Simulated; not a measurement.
# CH7FO2Si2: single points with varied inputs

Aim: run CH7FO2Si2 under a spread of inputs, and see what each costs and gives.

Computed with an electronic-structure code, Gaussian basis. Level: the settings change from run to run.

## (1) The geometry

An earlier PBE0-D4 in a triple-zeta def2 set relaxation fixed the geometry.

SMILES `C[Si@H](O)[Si@H](O)F`, 13 atoms, charge 0, spin multiplicity 1.

Atoms are counted from 1 here; the program's logs count them from 0.

Bond lengths: C1–Si2 1.859 Å, C1–H7 1.092 Å, C1–H8 1.093 Å, C1–H9 1.093 Å, Si2–O3 1.654 Å, Si2–Si4 2.353 Å, Si2–H10 1.494 Å, O3–H11 0.960 Å, Si4–O5 1.647 Å, Si4–F6 1.607 Å, Si4–H12 1.490 Å, O5–H13 0.959 Å. Angles: Si2–C1–H7 111.0°, Si2–C1–H8 110.6°, Si2–C1–H9 110.2°, H7–C1–H8 108.4°, H7–C1–H9 108.5°, H8–C1–H9 108.1°, C1–Si2–O3 108.6°, C1–Si2–Si4 114.0°, C1–Si2–H10 109.4°, O3–Si2–Si4 105.9°, O3–Si2–H10 110.9°, Si4–Si2–H10 108.1°, Si2–O3–H11 115.6°, Si2–Si4–O5 102.0°, Si2–Si4–F6 111.7°, Si2–Si4–H12 118.8°, O5–Si4–F6 109.6°, O5–Si4–H12 110.1° and more.

## (2) B3LYP5/aug-pcseg-2

Options: finite nuclei.

The input, in.yaml:

```yaml
crystal:
  periodic: [false, false, false]
  atoms:
    - {symbol: C, position_ang: [-1.353913, 1.541485, -0.603844]}
    - {symbol: Si, position_ang: [-0.564369, -0.140281, -0.656345]}
    - {symbol: O, position_ang: [-1.558903, -1.215325, 0.112809]}
    - {symbol: Si, position_ang: [1.502204, -0.262841, 0.461885]}
    - {symbol: O, position_ang: [1.427468, -1.753749, 1.157476]}
    - {symbol: F, position_ang: [1.626931, 0.859205, 1.605025]}
    - {symbol: H, position_ang: [-1.452747, 1.895957, 0.423919]}
    - {symbol: H, position_ang: [-0.755070, 2.265249, -1.162892]}
    - {symbol: H, position_ang: [-2.348957, 1.504533, -1.054518]}
    - {symbol: H, position_ang: [-0.345816, -0.541849, -2.079067]}
    - {symbol: H, position_ang: [-1.118839, -1.947328, 0.551103]}
    - {symbol: H, position_ang: [2.756882, -0.128555, -0.330048]}
    - {symbol: H, position_ang: [2.205429, -2.111200, 1.589299]}
basis:
  gaussian: {orbitals: aug-pcseg-2, nuclear_model: gaussian}
hamiltonian: {xc: {name: B3LYP5}}
```

Run with:

```bash
> dft run in.yaml --threads 2 --pin off --events-out ev --progress --plain --max-ram 32768MiB --backend cuda --devices 0, --max-vram 18GiB
```

Log:

```text
Functional definition: B3LYP5
  name "B3LYP5"
  cite "Stephens, Devlin, Chabalowski & Frisch, J. Phys. Chem. 98, 11623 (1994) doi:10.1021/j100096a001"
  cite "Becke, Phys. Rev. A 38, 3098 (1988) doi:10.1103/PhysRevA.38.3098"
  cite "Lee, Yang & Parr, Phys. Rev. B 37, 785 (1988) doi:10.1103/PhysRevB.37.785"
  cite "Vosko, Wilk & Nusair, Can. J. Phys. 58, 1200 (1980) doi:10.1139/p80-159"
  parameter a0 = 0.2
  parameter ax = 0.72
  parameter ac = 0.81
  exchange = (1 - a0 - ax)*slater_x + ax*b88_x + a0*exact_x
  correlation = (1 - ac)*vwn5_c + ac*lyp_c
1908 factors; their error is unknown
mean field evaluation 1: about -23703.7851 eV, gradient 1.0e2 eV
mean field evaluation 2: about -23669.2186 eV, gradient 1.6e2 eV
mean field evaluation 4: about -23720.8497 eV, gradient 9.9e0 eV
mean field evaluation 8: about -23721.0526 eV, gradient 2.0e-1 eV
mean field evaluation 16: about -23721.1113 eV, gradient 2.9e-4 eV
mean field -23721.11132448 eV, -871.7347624279 hartree, gradient 6.9e-5 eV, S^2 0.000000; 0 other end points of the search recorded, 0 dependent functions left out
reference -23721.11170183 eV, -871.7347762952 hartree; 33, 33 occupied and 412, 412 virtual orbitals, 1908 factors
Total energy: -23721.11170183 eV, -871.7347762952 hartree
```

Run time: 6.5 s. Hardware: 1 × H100 (card shared with other runs) with 2 threads, shared host; peak host memory 0.91 GiB.

## (3) B3LYP5/cc-pVDZ

Set apart from the defaults: charge -1, multiplicity 2, finite nuclei.

in.yaml, as its differences from that of step 2:

```diff
@@ -17,3 +17,6 @@
 basis:
-  gaussian: {orbitals: aug-pcseg-2, nuclear_model: gaussian}
+  gaussian: {orbitals: cc-pVDZ, nuclear_model: gaussian}
+total_charge: -1
+magnetization: {spin_polarized: true, initial_magnetization: 1}
 hamiltonian: {xc: {name: B3LYP5}}
+output: {forces: true}
```

Run with:

```bash
> dft run in.yaml --threads 2 --pin off --events-out ev --progress --plain --max-ram 32768MiB --backend cpu
```

Log (excerpt; [...] marks lines left out):

```text
Functional definition: B3LYP5
  name "B3LYP5"
  cite "Stephens, Devlin, Chabalowski & Frisch, J. Phys. Chem. 98, 11623 (1994) doi:10.1021/j100096a001"
  cite "Becke, Phys. Rev. A 38, 3098 (1988) doi:10.1103/PhysRevA.38.3098"
  cite "Lee, Yang & Parr, Phys. Rev. B 37, 785 (1988) doi:10.1103/PhysRevB.37.785"
  cite "Vosko, Wilk & Nusair, Can. J. Phys. 58, 1200 (1980) doi:10.1139/p80-159"
[...]
1186 factors; integrals over basis functions are off by at most 1.0e-3 eV
[...]
mean field -23713.64758080 eV, -871.4604749068 hartree, gradient 7.6e-6 eV, S^2 0.751502; 3 other end points of the search recorded, 0 dependent functions left out
[...]
reference -23713.64788104 eV, -871.4604859405 hartree; 34, 33 occupied and 93, 94 virtual orbitals, 1186 factors
Total energy: -23713.64788104 eV, -871.4604859405 hartree
[...]
Atom 3 at     1.502204    -0.262841     0.461885 Å, force    -1.553541     0.010175    -3.311433 eV/Å
Atom 4 at     1.427468    -1.753749     1.157476 Å, force    -1.421402    -1.184727     0.230808 eV/Å
Atom 5 at     1.626931     0.859205     1.605025 Å, force     0.376410     1.836584     2.077849 eV/Å
Atom 6 at    -1.452747     1.895957     0.423919 Å, force    -0.034073     0.129152     0.383206 eV/Å
Atom 7 at    -0.755070     2.265249    -1.162892 Å, force     0.112481     0.148250    -0.117518 eV/Å
Atom 8 at    -2.348957     1.504533    -1.054518 Å, force    -0.584571     0.168778    -0.139203 eV/Å
Atom 9 at    -0.345816    -0.541849    -2.079067 Å, force    -0.127831    -0.051482    -0.431040 eV/Å
Atom 10 at    -1.118839    -1.947328     0.551103 Å, force     0.772540    -0.314465     0.262614 eV/Å
Atom 11 at     2.756882    -0.128555    -0.330048 Å, force     0.533455    -0.091524    -0.064476 eV/Å
Atom 12 at     2.205429    -2.111200     1.589299 Å, force     1.819964    -0.715106     0.892814 eV/Å
Dipole moment:    -0.080050     0.191270     0.054545 e Å
```

It took 16 s on 2 threads, shared host.

Largest force 3.658 eV/Å, ⟨S²⟩ 0.752.

## (4) wB97X/def2-TZVPP

Options: unrestricted orbitals, a point charge of -1.00 e beside it, high accuracy, the search for lower states set to full.

in.yaml, as its differences from that of step 3:

```diff
@@ -17,6 +17,7 @@
 basis:
-  gaussian: {orbitals: cc-pVDZ, nuclear_model: gaussian}
-total_charge: -1
-magnetization: {spin_polarized: true, initial_magnetization: 1}
-hamiltonian: {xc: {name: B3LYP5}}
+  gaussian: {orbitals: def2-TZVPP, point_charges: [{charge: -1.00, position_ang: [5.853, -0.569, -0.075]}]}
+magnetization: {spin_polarized: true, initial_magnetization: 0}
+hamiltonian: {xc: {name: wB97X}}
+accuracy: high
+scf: {lower_state_search: full}
 output: {forces: true}
```

The command is unchanged.

Log (excerpt; [...] marks lines left out):

```text
Functional definition: wB97X
  name "wB97X"
  cite "Chai & Head-Gordon, J. Chem. Phys. 128, 084106 (2008) doi:10.1063/1.2834918"
  cite "Becke, J. Chem. Phys. 107, 8554 (1997) doi:10.1063/1.475007"
[...]
  # The coefficients of nought are those of the uniform gas.
[...]
      + exact_x_lr(omega)
[...]
      + integral(e_c_pw_opposite_spin*poly(b97_u_opposite, 1, cos1, cos2, cos3, cos4))
5370 factors; integrals over basis functions are off by at most 2.1e-7 eV
608 factors; integrals over basis functions are off by at most 2.3e-9 eV
[...]
mean field -23724.39553774 eV, -871.8554550392 hartree, gradient 5.2e-8 eV, S^2 0.000000; 0 other end points of the search recorded, 0 dependent functions left out
[...]
reference -23724.39553358 eV, -871.8554548861 hartree; 33, 33 occupied and 273, 273 virtual orbitals, 5370 factors
Total energy: -23724.39553358 eV, -871.8554548861 hartree
[...]
Atom 3 at     1.502204    -0.262841     0.461885 Å, force     0.977484    -0.057279    -0.414503 eV/Å
Atom 4 at     1.427468    -1.753749     1.157476 Å, force    -0.244646    -0.199301     0.232751 eV/Å
Atom 5 at     1.626931     0.859205     1.605025 Å, force    -0.295460     0.181117     0.203399 eV/Å
Atom 6 at    -1.452747     1.895957     0.423919 Å, force     0.020094    -0.021390    -0.049226 eV/Å
Atom 7 at    -0.755070     2.265249    -1.162892 Å, force    -0.019016    -0.044241     0.038756 eV/Å
Atom 8 at    -2.348957     1.504533    -1.054518 Å, force     0.022772     0.055427     0.025217 eV/Å
Atom 9 at    -0.345816    -0.541849    -2.079067 Å, force    -0.119727     0.035230     0.019949 eV/Å
Atom 10 at    -1.118839    -1.947328     0.551103 Å, force    -0.005897     0.171923    -0.061511 eV/Å
Atom 11 at     2.756882    -0.128555    -0.330048 Å, force    -0.308126    -0.000705     0.036202 eV/Å
Atom 12 at     2.205429    -2.111200     1.589299 Å, force     0.031084     0.139765    -0.208463 eV/Å
Dipole moment:     0.690938    -0.189001    -0.048565 e Å
```

It took 3.1 min on 2 threads, shared host; peak memory 4.3 GiB.

Largest force 1.063 eV/Å, dipole 3.45 D, ⟨S²⟩ 0.000.

## (5) B3LYP5/cc-pVTZ-DK

Options: the search for lower states set to light.

in.yaml, as its differences from that of step 4:

```diff
@@ -17,7 +17,5 @@
 basis:
-  gaussian: {orbitals: def2-TZVPP, point_charges: [{charge: -1.00, position_ang: [5.853, -0.569, -0.075]}]}
-magnetization: {spin_polarized: true, initial_magnetization: 0}
-hamiltonian: {xc: {name: wB97X}}
-accuracy: high
-scf: {lower_state_search: full}
+  gaussian: {orbitals: cc-pVTZ-DK}
+hamiltonian: {xc: {name: B3LYP5}}
+scf: {lower_state_search: light}
 output: {forces: true}
```

Same command.

Log:

```text
Functional definition: B3LYP5
  name "B3LYP5"
  cite "Stephens, Devlin, Chabalowski & Frisch, J. Phys. Chem. 98, 11623 (1994) doi:10.1021/j100096a001"
  cite "Becke, Phys. Rev. A 38, 3098 (1988) doi:10.1103/PhysRevA.38.3098"
  cite "Lee, Yang & Parr, Phys. Rev. B 37, 785 (1988) doi:10.1103/PhysRevB.37.785"
  cite "Vosko, Wilk & Nusair, Can. J. Phys. 58, 1200 (1980) doi:10.1139/p80-159"
  parameter a0 = 0.2
  parameter ax = 0.72
  parameter ac = 0.81
  exchange = (1 - a0 - ax)*slater_x + ax*b88_x + a0*exact_x
  correlation = (1 - ac)*vwn5_c + ac*lyp_c
1635 factors; their error is unknown
mean field evaluation 1: about -23743.5750 eV, gradient 9.6e1 eV
mean field evaluation 2: about -23714.4725 eV, gradient 1.6e2 eV
mean field evaluation 4: about -23758.7369 eV, gradient 8.7e0 eV
mean field evaluation 8: about -23758.8867 eV, gradient 1.7e-1 eV
mean field evaluation 16: about -23758.9106 eV, gradient 3.5e-4 eV
mean field -23758.91061136 eV, -873.1238605993 hartree, gradient 1.6e-5 eV, S^2 0.000000; 0 other end points of the search recorded, 0 dependent functions left out
the calculation of the forces begins
reference -23758.91090517 eV, -873.1238713968 hartree; 33, 33 occupied and 253, 253 virtual orbitals, 1635 factors
Total energy: -23758.91090517 eV, -873.1238713968 hartree
Relativity: scalar
Atom 0 at    -1.353913     1.541485    -0.603844 Å, force    -0.125471     0.215392    -0.005393 eV/Å
Atom 1 at    -0.564369    -0.140281    -0.656345 Å, force     0.277485     0.063289    -0.270312 eV/Å
Atom 2 at    -1.558903    -1.215325     0.112809 Å, force    -0.265086    -0.230540     0.156999 eV/Å
Atom 3 at     1.502204    -0.262841     0.461885 Å, force     0.104349     0.005749    -0.529724 eV/Å
Atom 4 at     1.427468    -1.753749     1.157476 Å, force    -0.042271    -0.341801     0.151077 eV/Å
Atom 5 at     1.626931     0.859205     1.605025 Å, force     0.047791     0.371112     0.383890 eV/Å
Atom 6 at    -1.452747     1.895957     0.423919 Å, force    -0.005251     0.004271    -0.053433 eV/Å
Atom 7 at    -0.755070     2.265249    -1.162892 Å, force    -0.041232    -0.010155     0.027140 eV/Å
Atom 8 at    -2.348957     1.504533    -1.054518 Å, force     0.037009     0.031144     0.024592 eV/Å
Atom 9 at    -0.345816    -0.541849    -2.079067 Å, force    -0.008536     0.006125     0.016154 eV/Å
Atom 10 at    -1.118839    -1.947328     0.551103 Å, force    -0.007120    -0.063690     0.038814 eV/Å
Atom 11 at     2.756882    -0.128555    -0.330048 Å, force    -0.023554     0.000264     0.014094 eV/Å
Atom 12 at     2.205429    -2.111200     1.589299 Å, force     0.051887    -0.051160     0.046104 eV/Å
Dipole moment:     0.277700    -0.166542    -0.024396 e Å
```

It took 15 s on 2 threads, shared host; peak memory 0.98 GiB.

Largest force 0.540 eV/Å, dipole 1.56 D.

## (6) B3LYP/def2-TZVP

in.yaml, as its differences from that of step 5:

```diff
@@ -17,5 +17,4 @@
 basis:
-  gaussian: {orbitals: cc-pVTZ-DK}
-hamiltonian: {xc: {name: B3LYP5}}
-scf: {lower_state_search: light}
+  gaussian: {orbitals: def2-TZVP}
+hamiltonian: {xc: {name: B3LYP}}
 output: {forces: true}
```

Launched as before.

Log (excerpt; [...] marks lines left out):

```text
Functional definition: B3LYP
  name "B3LYP"
  cite "Stephens, Devlin, Chabalowski & Frisch, J. Phys. Chem. 98, 11623 (1994) doi:10.1021/j100096a001"
  cite "Becke, Phys. Rev. A 38, 3098 (1988) doi:10.1103/PhysRevA.38.3098"
  cite "Lee, Yang & Parr, Phys. Rev. B 37, 785 (1988) doi:10.1103/PhysRevB.37.785"
  cite "Vosko, Wilk & Nusair, Can. J. Phys. 58, 1200 (1980) doi:10.1139/p80-159"
[...]
1468 factors; their error is unknown
[...]
mean field -23727.33780630 eV, -871.9635814144 hartree, gradient 1.9e-5 eV, S^2 0.000000; 0 other end points of the search recorded, 0 dependent functions left out
[...]
reference -23727.33810694 eV, -871.9635924627 hartree; 33, 33 occupied and 207, 207 virtual orbitals, 1468 factors
Total energy: -23727.33810694 eV, -871.9635924627 hartree
Atom 0 at    -1.353913     1.541485    -0.603844 Å, force    -0.063945     0.097855    -0.010701 eV/Å
[...]
Atom 3 at     1.502204    -0.262841     0.461885 Å, force     0.089551     0.022862    -0.264354 eV/Å
Atom 4 at     1.427468    -1.753749     1.157476 Å, force    -0.053220    -0.105240     0.024275 eV/Å
Atom 5 at     1.626931     0.859205     1.605025 Å, force     0.031706     0.160027     0.163856 eV/Å
Atom 6 at    -1.452747     1.895957     0.423919 Å, force    -0.011855     0.011812    -0.029703 eV/Å
Atom 7 at    -0.755070     2.265249    -1.162892 Å, force    -0.024020     0.004763     0.011325 eV/Å
Atom 8 at    -2.348957     1.504533    -1.054518 Å, force     0.014877     0.024866     0.013397 eV/Å
Atom 9 at    -0.345816    -0.541849    -2.079067 Å, force    -0.018896     0.019129     0.065892 eV/Å
Atom 10 at    -1.118839    -1.947328     0.551103 Å, force     0.002798    -0.121932     0.071864 eV/Å
Atom 11 at     2.756882    -0.128555    -0.330048 Å, force    -0.062456    -0.008620     0.046264 eV/Å
Atom 12 at     2.205429    -2.111200     1.589299 Å, force     0.097657    -0.089024     0.078450 eV/Å
Dipole moment:     0.303924    -0.167981    -0.034573 e Å
```

Wall time 11 s (2 threads, shared host).

Largest force 0.280 eV/Å, dipole 1.68 D.

[end of part 1 of 2]

Hardware for the timed runs behind this: 2 threads (processor not recorded), plus one NVIDIA H100 GPU for one of the runs. Some GPUs were shared with other jobs. The program was a development build.
